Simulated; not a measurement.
# Molecular dynamics of K2Be2O3

Input:

```yaml
accuracy: low
crystal:
  lattice:
    - [-5.055354, -8.351554, 0.0]
    - [5.055354, -8.351554, 0.0]
    - [-2.778429, 0.0, 5.949097]
  atoms:
    - { symbol: K, position: [0.18175058, 0.48921857, 0.99827515] }
    - { symbol: K, position: [0.36138466, 0.54121494, 0.46543759] }
    - { symbol: K, position: [0.72194707, 0.45025035, 0.61279435] }
    - { symbol: K, position: [0.79607139, 0.5597587, 0.06090152] }
    - { symbol: Be, position: [0.11561388, 0.3588563, 0.4492079] }
    - { symbol: Be, position: [0.12487591, 0.86072916, 0.99978918] }
    - { symbol: Be, position: [0.8093058, 0.17098318, 0.035797] }
    - { symbol: Be, position: [0.90206921, 0.55885547, 0.46060193] }
    - { symbol: O, position: [0.25927379, 0.21816128, 0.45558007] }
    - { symbol: O, position: [0.467686, 0.4992797, 0.00507275] }
    - { symbol: O, position: [0.78448296, 0.20005846, 0.82348736] }
    - { symbol: O, position: [0.95242664, 0.55079656, 0.68418168] }
    - { symbol: O, position: [0.05001693, 0.39103479, 0.25403138] }
    - { symbol: O, position: [0.16482059, 0.80053655, 0.20174663] }
    - { symbol: K, position: [0.76127728, 0.88638315, 0.85709814] }
    - { symbol: K, position: [0.7822455, 0.06111695, 0.43939937] }
    - { symbol: K, position: [0.14927891, 0.96094243, 0.59638858] }
    - { symbol: K, position: [0.29398418, 0.09515221, 1.83e-05] }
    - { symbol: Be, position: [0.62638975, 0.8745978, 0.42762967] }
    - { symbol: Be, position: [0.6178449, 0.34035188, 0.98714804] }
    - { symbol: Be, position: [0.34025369, 0.67353547, -0.01085422] }
    - { symbol: Be, position: [0.42775965, 0.06338198, 0.42881456] }
    - { symbol: O, position: [0.75936337, 0.71707407, 0.45343066] }
    - { symbol: O, position: [-0.0432265, 0.00882009, 0.02482557] }
    - { symbol: O, position: [0.30662077, 0.76872327, 0.80902135] }
    - { symbol: O, position: [0.49243283, 0.05140698, 0.62661831] }
    - { symbol: O, position: [0.56687383, 0.89629676, 0.22107588] }
    - { symbol: O, position: [0.65723793, 0.31110148, 0.22172433] }
basis:
  ecutwfc: 420.0
kpoints:
  mp_grid: { grid: [2, 2, 2] }
hamiltonian:
  xc: lda
scf:
  occupations: { method: fermi_dirac, width: 0.05 }
  lower_state_search: "off"
md:
  timestep: 1
  n_steps: 240
  ensemble: nvt_nose_hoover
  temperature: 1120.0
  initial_velocities: maxwell_boltzmann
  seed: 27713
  nose_hoover: { tau: 100.0, chain_length: 5 }
```

Run as:

```bash
$ dft run input.yaml --threads 2 --pin off --max-ram 5120MiB --backend cpu --events-out ev --progress --plain --runs-dir out
```

It goes on from the last frame of an earlier run, with new velocities.

Output, in part (step lines):

```
md step     0: t =     0.00 fs  T =  1120.0 K  F+E_penalty+E_count = -19365.12240640 eV  E_kin = 3.908822 eV  conserved = -19361.21358403 eV  (10 SCF iters)
md step     1: t =     1.00 fs  T =  1094.1 K  F+E_penalty+E_count = -19365.03203278 eV  E_kin = 3.818555 eV  conserved = -19361.21348003 eV  (9 SCF iters)
md step     2: t =     2.00 fs  T =  1066.1 K  F+E_penalty+E_count = -19364.93396048 eV  E_kin = 3.720673 eV  conserved = -19361.21330889 eV  (9 SCF iters)
md step     3: t =     3.00 fs  T =  1036.7 K  F+E_penalty+E_count = -19364.83101227 eV  E_kin = 3.618051 eV  conserved = -19361.21303797 eV  (9 SCF iters)
md step     4: t =     4.00 fs  T =  1007.2 K  F+E_penalty+E_count = -19364.72761965 eV  E_kin = 3.515141 eV  conserved = -19361.21266150 eV  (9 SCF iters)
md step     5: t =     5.00 fs  T =   979.4 K  F+E_penalty+E_count = -19364.62985461 eV  E_kin = 3.417992 eV  conserved = -19361.21221815 eV  (5 SCF iters)
md step     6: t =     6.00 fs  T =   955.2 K  F+E_penalty+E_count = -19364.54477705 eV  E_kin = 3.333589 eV  conserved = -19361.21179596 eV  (3 SCF iters)
md step     7: t =     7.00 fs  T =   936.5 K  F+E_penalty+E_count = -19364.47905229 eV  E_kin = 3.268491 eV  conserved = -19361.21151331 eV  (3 SCF iters)
[... lines left out ...]
md step   240: t =   240.00 fs  T =  1058.0 K  F+E_penalty+E_count = -19363.32853717 eV  E_kin = 3.692329 eV  conserved = -19361.21095917 eV  (9 SCF iters)
```

The steps, from the saved trajectory:

| time (fs) | T (K) | potential energy less start (eV) | conserved less start (meV/atom) |
| --- | --- | --- | --- |
| 0 | 1120 | 0.000 | 0.00 |
| 8 | 925 | 0.685 | 0.08 |
| 16 | 925 | 0.690 | 0.00 |
| 24 | 867 | 0.907 | 0.01 |
| 32 | 807 | 1.140 | 0.03 |
| 40 | 823 | 1.114 | -0.01 |
| 48 | 809 | 1.210 | 0.03 |
| 56 | 842 | 1.148 | 0.03 |
| 64 | 875 | 1.106 | 0.06 |
| 72 | 926 | 1.010 | 0.00 |
| 80 | 950 | 1.019 | -0.06 |
| 88 | 905 | 1.285 | 0.09 |
| 96 | 1003 | 1.054 | 0.00 |
| 104 | 949 | 1.365 | 0.10 |
| 112 | 1103 | 0.953 | 0.03 |
| 120 | 1179 | 0.821 | 0.09 |
| 128 | 1241 | 0.729 | -0.01 |
| 136 | 1090 | 1.361 | 0.11 |
| 144 | 1215 | 1.010 | 0.07 |
| 152 | 1212 | 1.098 | 0.08 |
| 160 | 1225 | 1.109 | 0.03 |
| 168 | 1084 | 1.649 | 0.09 |
| 176 | 1192 | 1.304 | 0.03 |
| 184 | 1290 | 0.988 | 0.02 |
| 192 | 1107 | 1.649 | 0.15 |
| 200 | 1189 | 1.372 | 0.08 |
| 208 | 1279 | 1.067 | 0.11 |
| 216 | 1384 | 0.697 | -0.01 |
| 224 | 1271 | 1.079 | 0.01 |
| 232 | 1152 | 1.481 | 0.08 |
| 240 | 1058 | 1.794 | 0.09 |

The run went to its last step. The conserved energy stayed within 0.18 meV per atom of its start (net change 0.094 meV per atom), so the integration is sound. A run of 0.24 ps of so small a system gives no equilibrium averages. Limits of this set-up: coarse k mesh, low accuracy level.

Mean squared displacements from the first frame to the last, about the centre of mass: K 1.15 Å², Be 0.86 Å², O 1.00 Å².

Last frame:

```xyz
28
Lattice="-5.0554 -8.3516 0.0000 5.0554 -8.3516 0.0000 -2.7784 0.0000 5.9491" Properties=species:S:1:pos:R:3
K -1.788 -5.606 5.342
K 0.564 -6.833 2.186
K -2.071 -9.755 3.882
K -2.414 -11.082 0.116
Be -0.944 -4.064 2.908
Be 1.822 -8.477 6.155
Be -2.551 -8.155 0.026
Be -4.015 -12.605 2.522
O -2.416 -3.970 2.818
O 0.876 -7.916 -0.065
O -4.231 -8.680 5.009
O -4.981 -12.534 3.942
O 0.072 -3.974 1.498
O 3.596 -8.435 1.512
K -1.821 -13.855 5.323
K -4.075 -7.276 2.964
K 3.439 -9.780 3.559
K -2.443 -3.100 0.524
Be -0.941 -12.418 2.496
Be -3.374 -8.134 6.054
Be 2.457 -8.239 0.135
Be -3.966 -4.079 2.782
O -2.406 -12.854 2.636
O 0.960 -0.029 -0.353
O 0.709 -8.682 5.062
O -5.076 -4.561 3.832
O 0.137 -11.991 1.486
O -1.642 -7.279 0.924
```

Run time: 22 min on 2 threads of AMD EPYC 7B13 (Zen 3), with other jobs on the host, peak memory 1.3 GiB.
